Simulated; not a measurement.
# C3H5NSi: one molecule under many settings

How do the results and run time of C3H5NSi respond when the settings are drawn wide?

Computed with an electronic-structure code, Gaussian basis. Level: the settings change from run to run.

## (1) The relaxed structure

The structure was relaxed beforehand with PBE0-D4 in a triple-zeta def2 set.

SMILES `[SiH3]/C=C1C=N\1`, 10 atoms, charge 0, spin multiplicity 1.

Atoms are counted from 1 here; the program's logs count them from 0.

Bond lengths: Si1–C2 1.844 Å, Si1–H6 1.489 Å, Si1–H7 1.489 Å, Si1–H8 1.489 Å, C2–C3 1.322 Å, C2–H9 1.087 Å, C3–C4 1.386 Å, C3–N5 1.437 Å, C4–N5 1.277 Å, C4–H10 1.083 Å. Angles: C2–Si1–H6 111.8°, C2–Si1–H7 111.8°, C2–Si1–H8 108.7°, H6–Si1–H7 107.1°, H6–Si1–H8 108.7°, H7–Si1–H8 108.7°, Si1–C2–C3 121.4°, Si1–C2–H9 121.4°, C3–C2–H9 117.2°, C2–C3–C4 160.4°, C2–C3–N5 145.8°, C4–C3–N5 53.8°, C3–C4–N5 65.2°, C3–C4–H10 156.8°, N5–C4–H10 138.0°, C3–N5–C4 61.1°.

## (2) B3LYP5/cc-pVTZ

This run has charge +1, multiplicity 2, a grid of angular degree 11.

Contents of in.yaml:

```yaml
crystal:
  periodic: [false, false, false]
  atoms:
    - {symbol: Si, position_ang: [-1.568211, -0.445728, 0.227620]}
    - {symbol: C, position_ang: [0.177717, -0.333705, 0.811544]}
    - {symbol: C, position_ang: [1.122663, 0.206922, 0.060680]}
    - {symbol: C, position_ang: [1.742758, 0.823516, -1.014062]}
    - {symbol: N, position_ang: [2.515129, 0.548628, -0.034986]}
    - {symbol: H, position_ang: [-2.500949, 0.282287, 1.131612]}
    - {symbol: H, position_ang: [-2.038826, -1.856792, 0.158861]}
    - {symbol: H, position_ang: [-1.655749, 0.153477, -1.132147]}
    - {symbol: H, position_ang: [0.473151, -0.709560, 1.787523]}
    - {symbol: H, position_ang: [1.815417, 1.279853, -1.993744]}
basis:
  gaussian: {orbitals: cc-pVTZ, final_grid: {core_spheres: 5, valence_spheres: 4, degree: 11}}
total_charge: 1
magnetization: {spin_polarized: true, initial_magnetization: 1}
hamiltonian: {xc: {name: B3LYP5}}
output: {forces: true}
```

Run with:

```sh
> dft run in.yaml --threads 2 --pin off --events-out ev --progress --plain --max-ram 4352MiB
```

The program printed:

```text
Functional definition: B3LYP5
  name "B3LYP5"
  cite "Stephens, Devlin, Chabalowski & Frisch, J. Phys. Chem. 98, 11623 (1994) doi:10.1021/j100096a001"
  cite "Becke, Phys. Rev. A 38, 3098 (1988) doi:10.1103/PhysRevA.38.3098"
  cite "Lee, Yang & Parr, Phys. Rev. B 37, 785 (1988) doi:10.1103/PhysRevB.37.785"
  cite "Vosko, Wilk & Nusair, Can. J. Phys. 58, 1200 (1980) doi:10.1139/p80-159"
  parameter a0 = 0.2
  parameter ax = 0.72
  parameter ac = 0.81
  exchange = (1 - a0 - ax)*slater_x + ax*b88_x + a0*exact_x
  correlation = (1 - ac)*vwn5_c + ac*lyp_c
1251 factors; their error is unknown
mean field evaluation 1: about -12530.4489 eV, gradient 5.3e1 eV
mean field evaluation 2: about -12476.8089 eV, gradient 1.1e2 eV
mean field evaluation 4: about -12544.2812 eV, gradient 1.9e1 eV
mean field evaluation 8: about -12545.8971 eV, gradient 2.6e-1 eV
mean field evaluation 16: about -12545.8939 eV, gradient 1.2e-3 eV
mean field -12545.89393594 eV, -461.0530982334 hartree, gradient 5.7e-5 eV, S^2 0.754558; 2 other end points of the search recorded, 0 dependent functions left out
the calculation of the forces begins
reference -12545.89416824 eV, -461.0531067703 hartree; 22, 21 occupied and 202, 203 virtual orbitals, 1251 factors
Total energy: -12545.89416824 eV, -461.0531067703 hartree
Atom 0 at    -1.568211    -0.445728     0.227620 Å, force    -1.619169     0.054842    -0.870862 eV/Å
Atom 1 at     0.177717    -0.333705     0.811544 Å, force    -1.841408    -1.381589     2.187158 eV/Å
Atom 2 at     1.122663     0.206922     0.060680 Å, force     4.653542     2.451802    -3.230589 eV/Å
Atom 3 at     1.742758     0.823516    -1.014062 Å, force    -1.638907    -0.033491    -0.706631 eV/Å
Atom 4 at     2.515129     0.548628    -0.034986 Å, force    -0.308127    -0.944654     1.951866 eV/Å
Atom 5 at    -2.500949     0.282287     1.131612 Å, force     0.265101     0.016737     0.237449 eV/Å
Atom 6 at    -2.038826    -1.856792     0.158861 Å, force     0.289966    -0.093587     0.187211 eV/Å
Atom 7 at    -1.655749     0.153477    -1.132147 Å, force     0.230841    -0.038569     0.189423 eV/Å
Atom 8 at     0.473151    -0.709560     1.787523 Å, force     0.060988    -0.035630     0.107948 eV/Å
Atom 9 at     1.815417     1.279853    -1.993744 Å, force    -0.092826     0.004138    -0.052972 eV/Å
Dipole moment:     0.112472     0.132673    -0.242389 e Å
```

It took 8.5 s on 2 threads of Arm Neoverse V1, shared host; peak memory 0.64 GiB.

Largest force 6.173 eV/Å, ⟨S²⟩ 0.755.

## (3) revPBE/pcseg-2

Set apart from the defaults: coordinates scaled by 1.25, density fitting with cc-pVTZ-jkfit, the search for lower states set to full.

Contents of in.yaml:

```yaml
crystal:
  periodic: [false, false, false]
  atoms:
    - {symbol: Si, position_ang: [-1.960263, -0.557160, 0.284525]}
    - {symbol: C, position_ang: [0.222147, -0.417131, 1.014430]}
    - {symbol: C, position_ang: [1.403328, 0.258653, 0.075850]}
    - {symbol: C, position_ang: [2.178447, 1.029395, -1.267578]}
    - {symbol: N, position_ang: [3.143912, 0.685785, -0.043733]}
    - {symbol: H, position_ang: [-3.126186, 0.352859, 1.414515]}
    - {symbol: H, position_ang: [-2.548532, -2.320990, 0.198577]}
    - {symbol: H, position_ang: [-2.069687, 0.191847, -1.415184]}
    - {symbol: H, position_ang: [0.591439, -0.886950, 2.234404]}
    - {symbol: H, position_ang: [2.269271, 1.599816, -2.492180]}
basis:
  gaussian: {orbitals: pcseg-2, fitting: {mean_field: cc-pVTZ-jkfit}}
hamiltonian: {xc: {name: revPBE}}
scf: {lower_state_search: full}
```

Same command.

The program printed:

```text
Functional definition: revPBE
  name "revPBE"
  cite "Zhang & Yang, Phys. Rev. Lett. 80, 890 (1998) doi:10.1103/PhysRevLett.80.890"
  cite "Perdew, Burke & Ernzerhof, Phys. Rev. Lett. 77, 3865 (1996) doi:10.1103/PhysRevLett.77.3865"
  parameter kappa = 1.245
  parameter beta = 0.06672455060314922
  exchange = pbe_x(kappa = kappa, mu = beta*pi^2/3)
  correlation = pbe_c(beta = beta)
587 factors; integrals over basis functions are off by at most 8.6e-1 eV
mean field evaluation 1: about -12540.1561 eV, gradient 4.8e1 eV
mean field evaluation 2: about -12540.1553 eV, gradient 4.8e1 eV
mean field evaluation 4: about -12539.8818 eV, gradient 4.9e1 eV
mean field evaluation 8: about -12546.4783 eV, gradient 6.8e0 eV
mean field evaluation 16: about -12546.6309 eV, gradient 4.1e-4 eV
mean field evaluation 32: about -12543.6325 eV, gradient 1.6e1 eV
mean field -12546.63086655 eV, -461.0801799337 hartree, gradient 7.6e-5 eV, S^2 0.000000; 2 other end points of the search recorded, 0 dependent functions left out
reference -12546.63094574 eV, -461.0801828440 hartree; 22, 22 occupied and 202, 202 virtual orbitals, 587 factors
Total energy: -12546.63094574 eV, -461.0801828440 hartree
```

It took 3.6 s on 2 threads of Arm Neoverse V1, shared host.

## (4) BLYP/6-31G

This run has multiplicity 3, restricted open-shell orbitals.

Contents of in.yaml:

```yaml
crystal:
  periodic: [false, false, false]
  atoms:
    - {symbol: Si, position_ang: [-1.568211, -0.445728, 0.227620]}
    - {symbol: C, position_ang: [0.177717, -0.333705, 0.811544]}
    - {symbol: C, position_ang: [1.122663, 0.206922, 0.060680]}
    - {symbol: C, position_ang: [1.742758, 0.823516, -1.014062]}
    - {symbol: N, position_ang: [2.515129, 0.548628, -0.034986]}
    - {symbol: H, position_ang: [-2.500949, 0.282287, 1.131612]}
    - {symbol: H, position_ang: [-2.038826, -1.856792, 0.158861]}
    - {symbol: H, position_ang: [-1.655749, 0.153477, -1.132147]}
    - {symbol: H, position_ang: [0.473151, -0.709560, 1.787523]}
    - {symbol: H, position_ang: [1.815417, 1.279853, -1.993744]}
basis:
  gaussian: {orbitals: 6-31G}
magnetization: {spin_polarized: false, initial_magnetization: 2}
hamiltonian: {xc: {name: BLYP}}
output: {forces: true}
```

The command is unchanged.

The program printed:

```text
Functional definition: BLYP
  name "BLYP"
  cite "Becke, Phys. Rev. A 38, 3098 (1988) doi:10.1103/PhysRevA.38.3098"
  cite "Lee, Yang & Parr, Phys. Rev. B 37, 785 (1988) doi:10.1103/PhysRevB.37.785"
  parameter beta = 0.0042
  parameter a = 0.04918
  parameter b = 0.132
  parameter c = 0.2533
  parameter d = 0.349
  exchange = b88_x(beta = beta)
  correlation = lyp_c(a = a, b = b, c = c, d = d)
813 factors; integrals over basis functions are off by at most 2.2e-4 eV
mean field evaluation 1: about -12540.3903 eV, gradient 5.1e1 eV
mean field evaluation 2: about -12540.3693 eV, gradient 5.1e1 eV
mean field evaluation 4: about -12541.5868 eV, gradient 4.3e1 eV
mean field evaluation 8: about -12545.9224 eV, gradient 2.2e1 eV
mean field evaluation 16: about -12547.8629 eV, gradient 5.3e0 eV
mean field evaluation 32: about -12547.9648 eV, gradient 5.0e-6 eV
mean field evaluation 64: about -12539.6388 eV, gradient 4.0e1 eV
mean field evaluation 96: about -12541.9705 eV, gradient 8.9e0 eV
mean field -12547.96478699 eV, -461.1292006060 hartree, gradient 5.0e-6 eV, S^2 2.000000; 7 other end points of the search recorded, 0 dependent functions left out
the calculation of the forces begins
reference -12547.96510332 eV, -461.1292122307 hartree; 23, 21 occupied and 36, 38 virtual orbitals, 813 factors
Total energy: -12547.96510332 eV, -461.1292122307 hartree
Atom 0 at    -1.568211    -0.445728     0.227620 Å, force    -0.983606     0.235182    -0.273519 eV/Å
Atom 1 at     0.177717    -0.333705     0.811544 Å, force    -1.703030    -1.292071     2.408118 eV/Å
Atom 2 at     1.122663     0.206922     0.060680 Å, force     2.444048     2.182595    -4.036564 eV/Å
Atom 3 at     1.742758     0.823516    -1.014062 Å, force    -7.222219     1.626076    -7.530355 eV/Å
Atom 4 at     2.515129     0.548628    -0.034986 Å, force     8.060265    -1.875656     9.151334 eV/Å
Atom 5 at    -2.500949     0.282287     1.131612 Å, force    -0.280591     0.180797     0.307237 eV/Å
Atom 6 at    -2.038826    -1.856792     0.158861 Å, force    -0.045026    -0.443226     0.035743 eV/Å
Atom 7 at    -1.655749     0.153477    -1.132147 Å, force    -0.029482     0.108509    -0.274647 eV/Å
Atom 8 at     0.473151    -0.709560     1.787523 Å, force     0.021518    -0.527046     0.271615 eV/Å
Atom 9 at     1.815417     1.279853    -1.993744 Å, force    -0.261876    -0.195158    -0.058964 eV/Å
Dipole moment:    -0.571991    -0.149390    -0.042859 e Å
```

Wall time 8 s (2 threads of Arm Neoverse V1, shared host).

Largest force 12.338 eV/Å, dipole 2.85 D.

## (5) LC-wPBE/ANO-RCC-VTZP

Options: atoms shaken by 0.03 Å, a grid of angular degree 11.

Contents of in.yaml:

```yaml
crystal:
  periodic: [false, false, false]
  atoms:
    - {symbol: Si, position_ang: [-1.637975, -0.398945, 0.267796]}
    - {symbol: C, position_ang: [0.163913, -0.347391, 0.846054]}
    - {symbol: C, position_ang: [1.120154, 0.153738, 0.084350]}
    - {symbol: C, position_ang: [1.792041, 0.838898, -1.065125]}
    - {symbol: N, position_ang: [2.460802, 0.567202, -0.034076]}
    - {symbol: H, position_ang: [-2.488759, 0.278515, 1.164172]}
    - {symbol: H, position_ang: [-2.049437, -1.887058, 0.184246]}
    - {symbol: H, position_ang: [-1.667934, 0.175100, -1.143604]}
    - {symbol: H, position_ang: [0.481831, -0.709094, 1.804811]}
    - {symbol: H, position_ang: [1.751052, 1.292185, -1.979603]}
basis:
  gaussian: {orbitals: ANO-RCC-VTZP, final_grid: {core_spheres: 5, valence_spheres: 4, degree: 11}}
hamiltonian: {xc: {name: LC-wPBE}}
```

Launched as before.

The program printed:

```text
Functional definition: LC-wPBE
  name "LC-wPBE"
  cite "Vydrov & Scuseria, J. Chem. Phys. 125, 234109 (2006) doi:10.1063/1.2409292"
  cite "Heyd & Scuseria, J. Chem. Phys. 120, 7274 (2004) doi:10.1063/1.1668634"
  cite "Ernzerhof & Perdew, J. Chem. Phys. 109, 3313 (1998) doi:10.1063/1.476928"
  cite "Perdew, Burke & Ernzerhof, Phys. Rev. Lett. 77, 3865 (1996) doi:10.1103/PhysRevLett.77.3865"
  parent pbe
  parameter omega = 0.4/bohr
  exchange = pbe_x_sr(omega) + exact_x_lr(omega)
  correlation = pbe_c
1486 factors; their error is unknown
568 factors; integrals over basis functions are off by at most 3.7e-5 eV
mean field evaluation 1: about -12567.9310 eV, gradient 3.9e1 eV
mean field evaluation 2: about -12569.0800 eV, gradient 3.3e1 eV
mean field evaluation 4: about -12571.3516 eV, gradient 2.4e0 eV
mean field evaluation 8: about -12571.3710 eV, gradient 8.0e-2 eV
mean field evaluation 16: about -12571.3178 eV, gradient 1.7e-4 eV
mean field -12571.31778937 eV, -461.9874076141 hartree, gradient 2.3e-5 eV, S^2 0.000000; 0 other end points of the search recorded, 0 dependent functions left out
reference -12571.31778938 eV, -461.9874076144 hartree; 22, 22 occupied and 202, 202 virtual orbitals, 1486 factors
Total energy: -12571.31778938 eV, -461.9874076144 hartree
Relativity: scalar
```

It took 8 s on 2 threads of Arm Neoverse V1, shared host; peak memory 0.55 GiB.

## (6) HSE06/aug-cc-pVTZ

Set apart from the defaults: charge -1, multiplicity 2.

Contents of in.yaml:

```yaml
crystal:
  periodic: [false, false, false]
  atoms:
    - {symbol: Si, position_ang: [-1.568211, -0.445728, 0.227620]}
    - {symbol: C, position_ang: [0.177717, -0.333705, 0.811544]}
    - {symbol: C, position_ang: [1.122663, 0.206922, 0.060680]}
    - {symbol: C, position_ang: [1.742758, 0.823516, -1.014062]}
    - {symbol: N, position_ang: [2.515129, 0.548628, -0.034986]}
    - {symbol: H, position_ang: [-2.500949, 0.282287, 1.131612]}
    - {symbol: H, position_ang: [-2.038826, -1.856792, 0.158861]}
    - {symbol: H, position_ang: [-1.655749, 0.153477, -1.132147]}
    - {symbol: H, position_ang: [0.473151, -0.709560, 1.787523]}
    - {symbol: H, position_ang: [1.815417, 1.279853, -1.993744]}
basis:
  gaussian: {orbitals: aug-cc-pVTZ}
total_charge: -1
magnetization: {spin_polarized: true, initial_magnetization: 1}
hamiltonian: {xc: {name: HSE06}}
```

Same command.

The program printed:

```text
Functional definition: HSE06
  name "HSE06"
  cite "Heyd, Scuseria & Ernzerhof, J. Chem. Phys. 118, 8207 (2003) doi:10.1063/1.1564060"
  cite "Krukau, Vydrov, Izmaylov & Scuseria, J. Chem. Phys. 125, 224106 (2006) doi:10.1063/1.2404663"
  cite "Heyd & Scuseria, J. Chem. Phys. 120, 7274 (2004) doi:10.1063/1.1668634"
  cite "Ernzerhof & Perdew, J. Chem. Phys. 109, 3313 (1998) doi:10.1063/1.476928"
  cite "Perdew, Burke & Ernzerhof, Phys. Rev. Lett. 77, 3865 (1996) doi:10.1103/PhysRevLett.77.3865"
  parent pbe
  parameter a = 0.25
  parameter omega = 0.11/bohr
  # The whole range is PBE's own exchange, as in plane waves. The composition of these papers is wPBEh.
  exchange = pbe_x - a*pbe_x_sr(omega) + a*exact_x_sr(omega)
  correlation = pbe_c
1470 factors; their error is unknown
157 factors; integrals over basis functions are off by at most 2.1e-6 eV
mean field evaluation 1: about -12543.3050 eV, gradient 3.4e1 eV
mean field evaluation 2: about -12511.1528 eV, gradient 7.0e1 eV
mean field evaluation 4: about -12548.7422 eV, gradient 8.4e0 eV
mean field evaluation 8: about -12547.8394 eV, gradient 1.2e1 eV
mean field evaluation 16: about -12549.2363 eV, gradient 3.0e-1 eV
mean field evaluation 32: about -12549.2380 eV, gradient 1.9e-4 eV
mean field evaluation 64: about -12549.0247 eV, gradient 3.8e0 eV
mean field evaluation 96: about -12548.6243 eV, gradient 7.9e0 eV
mean field evaluation 128: about -12548.2088 eV, gradient 9.8e-1 eV
a density is far from that of the atoms, so the factors are made again for it
2060 factors; integrals over basis functions are off by at most 1.1e-3 eV
160 factors; integrals over basis functions are off by at most 2.1e-6 eV
mean field -12549.23828426 eV, -461.1760007673 hartree, gradient 1.0e-5 eV, S^2 0.754209; 0 other end points of the search recorded, 0 dependent functions left out
reference -12549.23834476 eV, -461.1760029907 hartree; 23, 22 occupied and 326, 327 virtual orbitals, 2060 factors
Total energy: -12549.23834476 eV, -461.1760029907 hartree
```

It took 4.7 min on 2 threads of Arm Neoverse V1, shared host; peak memory 2.1 GiB.

⟨S²⟩ 0.754.

## (7) B97/aug-cc-pVDZ

This run has charge -1, multiplicity 2, coordinates scaled by 1.25, density fitting with def2-universal-jkfit.

Contents of in.yaml:

```yaml
crystal:
  periodic: [false, false, false]
  atoms:
    - {symbol: Si, position_ang: [-1.960263, -0.557160, 0.284525]}
    - {symbol: C, position_ang: [0.222147, -0.417131, 1.014430]}
    - {symbol: C, position_ang: [1.403328, 0.258653, 0.075850]}
    - {symbol: C, position_ang: [2.178447, 1.029395, -1.267578]}
    - {symbol: N, position_ang: [3.143912, 0.685785, -0.043733]}
    - {symbol: H, position_ang: [-3.126186, 0.352859, 1.414515]}
    - {symbol: H, position_ang: [-2.548532, -2.320990, 0.198577]}
    - {symbol: H, position_ang: [-2.069687, 0.191847, -1.415184]}
    - {symbol: H, position_ang: [0.591439, -0.886950, 2.234404]}
    - {symbol: H, position_ang: [2.269271, 1.599816, -2.492180]}
basis:
  gaussian: {orbitals: aug-cc-pVDZ, fitting: {mean_field: def2-universal-jkfit}}
total_charge: -1
magnetization: {spin_polarized: true, initial_magnetization: 1}
hamiltonian: {xc: {name: B97}}
output: {forces: true}
```

Launched as before.

The program printed:

```text
Functional definition: B97
  name "B97"
  cite "Becke, J. Chem. Phys. 107, 8554 (1997) doi:10.1063/1.475007"
  parameter cx = 0.1943
  parameter cx0 = 0.8094
  parameter cx1 = 0.5073
  parameter cx2 = 0.7481
  parameter css0 = 0.1737
  parameter css1 = 2.3487
  parameter css2 = -2.4868
  parameter cos0 = 0.9454
  parameter cos1 = 0.7471
  parameter cos2 = -4.5961
  exchange = spin_sum(e_x_unif_s*poly(b97_u_x, cx0, cx1, cx2)) + cx*exact_x
  correlation = spin_sum(e_c_pw_same_spin*poly(b97_u_same, css0, css1, css2))
      + integral(e_c_pw_opposite_spin*poly(b97_u_opposite, cos0, cos1, cos2))
520 factors; integrals over basis functions are off by at most 4.8e-1 eV
mean field evaluation 1: about -12542.0493 eV, gradient 2.2e1 eV
mean field evaluation 2: about -12516.9346 eV, gradient 6.4e1 eV
mean field evaluation 4: about -12542.4686 eV, gradient 2.1e1 eV
mean field evaluation 8: about -12545.6443 eV, gradient 4.2e0 eV
mean field evaluation 16: about -12545.8187 eV, gradient 9.9e-3 eV
mean field evaluation 32: about -12545.8187 eV, gradient 3.0e-5 eV
mean field evaluation 64: about -12545.7751 eV, gradient 1.7e0 eV
mean field -12545.81867282 eV, -461.0503323649 hartree, gradient 5.9e-6 eV, S^2 0.781041; 6 other end points of the search recorded, 0 dependent functions left out
the calculation of the forces begins
reference -12545.81873673 eV, -461.0503347136 hartree; 23, 22 occupied and 141, 142 virtual orbitals, 520 factors
Total energy: -12545.81873673 eV, -461.0503347136 hartree
Atom 0 at    -1.960263    -0.557160     0.284525 Å, force     1.193352     0.232648     0.054237 eV/Å
Atom 1 at     0.222147    -0.417131     1.014430 Å, force     2.756213     1.106655    -1.143354 eV/Å
Atom 2 at     1.403328     0.258653     0.075850 Å, force     1.041948     0.921337    -1.553618 eV/Å
Atom 3 at     2.178447     1.029395    -1.267578 Å, force    -0.509535    -1.748809     3.643809 eV/Å
Atom 4 at     3.143912     0.685785    -0.043733 Å, force    -5.221740    -0.151395    -2.152425 eV/Å
Atom 5 at    -3.126186     0.352859     1.414515 Å, force     1.629411    -1.432948    -1.744542 eV/Å
Atom 6 at    -2.548532    -2.320990     0.198577 Å, force     0.739825     2.680714     0.125893 eV/Å
Atom 7 at    -2.069687     0.191847    -1.415184 Å, force     0.055684    -1.217837     2.705365 eV/Å
Atom 8 at     0.591439    -0.886950     2.234404 Å, force    -1.203685     1.528330    -3.970318 eV/Å
Atom 9 at     2.269271     1.599816    -2.492180 Å, force    -0.481473    -1.918696     4.034954 eV/Å
Dipole moment:    -0.957064    -0.194937    -0.023003 e Å
```

It took 30 s on 2 threads of Arm Neoverse V1, shared host.

Largest force 5.650 eV/Å, ⟨S²⟩ 0.781.

## (8) BHLYP/cc-pVDZ

Options: charge -1, multiplicity 2.

Contents of in.yaml:

```yaml
crystal:
  periodic: [false, false, false]
  atoms:
    - {symbol: Si, position_ang: [-1.568211, -0.445728, 0.227620]}
    - {symbol: C, position_ang: [0.177717, -0.333705, 0.811544]}
    - {symbol: C, position_ang: [1.122663, 0.206922, 0.060680]}
    - {symbol: C, position_ang: [1.742758, 0.823516, -1.014062]}
    - {symbol: N, position_ang: [2.515129, 0.548628, -0.034986]}
    - {symbol: H, position_ang: [-2.500949, 0.282287, 1.131612]}
    - {symbol: H, position_ang: [-2.038826, -1.856792, 0.158861]}
    - {symbol: H, position_ang: [-1.655749, 0.153477, -1.132147]}
    - {symbol: H, position_ang: [0.473151, -0.709560, 1.787523]}
    - {symbol: H, position_ang: [1.815417, 1.279853, -1.993744]}
basis:
  gaussian: {orbitals: cc-pVDZ}
total_charge: -1
magnetization: {spin_polarized: true, initial_magnetization: 1}
hamiltonian: {xc: {name: BHLYP}}
output: {forces: true}
```

Same command.

The program printed:

```text
Functional definition: BHLYP
  name "BHLYP"
  cite "Becke, J. Chem. Phys. 98, 1372 (1993) doi:10.1063/1.464304"
  cite "Becke, Phys. Rev. A 38, 3098 (1988) doi:10.1103/PhysRevA.38.3098"
  cite "Lee, Yang & Parr, Phys. Rev. B 37, 785 (1988) doi:10.1103/PhysRevB.37.785"
  parameter a = 0.5
  exchange = (1 - a)*b88_x + a*exact_x
  correlation = lyp_c
930 factors; integrals over basis functions are off by at most 9.8e-4 eV
mean field evaluation 1: about -12550.6685 eV, gradient 2.1e1 eV
mean field evaluation 2: about -12551.4503 eV, gradient 1.8e1 eV
mean field evaluation 4: about -12552.8755 eV, gradient 1.5e0 eV
mean field evaluation 8: about -12553.0251 eV, gradient 2.0e-1 eV
mean field evaluation 16: about -12553.0259 eV, gradient 1.7e-3 eV
mean field -12553.02589458 eV, -461.3151928791 hartree, gradient 6.0e-5 eV, S^2 0.767462; 0 other end points of the search recorded, 0 dependent functions left out
the calculation of the forces begins
reference -12553.02608152 eV, -461.3151997491 hartree; 23, 22 occupied and 76, 77 virtual orbitals, 930 factors
Total energy: -12553.02608152 eV, -461.3151997491 hartree
Atom 0 at    -1.568211    -0.445728     0.227620 Å, force     1.438176     0.173991     0.298155 eV/Å
Atom 1 at     0.177717    -0.333705     0.811544 Å, force    -1.581002    -0.779135     0.981705 eV/Å
Atom 2 at     1.122663     0.206922     0.060680 Å, force     2.580686     1.774690    -2.715525 eV/Å
Atom 3 at     1.742758     0.823516    -1.014062 Å, force    -4.828345     1.163278    -4.885297 eV/Å
Atom 4 at     2.515129     0.548628    -0.034986 Å, force     3.880970    -1.923222     6.123779 eV/Å
Atom 5 at    -2.500949     0.282287     1.131612 Å, force    -0.473779     0.010351     0.036241 eV/Å
Atom 6 at    -2.038826    -1.856792     0.158861 Å, force    -0.430312    -0.195446    -0.057956 eV/Å
Atom 7 at    -1.655749     0.153477    -1.132147 Å, force    -0.248406    -0.012406    -0.090872 eV/Å
Atom 8 at     0.473151    -0.709560     1.787523 Å, force    -0.080606    -0.111127     0.208348 eV/Å
Atom 9 at     1.815417     1.279853    -1.993744 Å, force    -0.257382    -0.100975     0.101423 eV/Å
Dipole moment:    -0.812896    -0.156504    -0.039620 e Å
```

Wall time 4 s (2 threads of Arm Neoverse V1, shared host).

Largest force 7.501 eV/Å, ⟨S²⟩ 0.767.

(Part 1 of 2 ends here.)
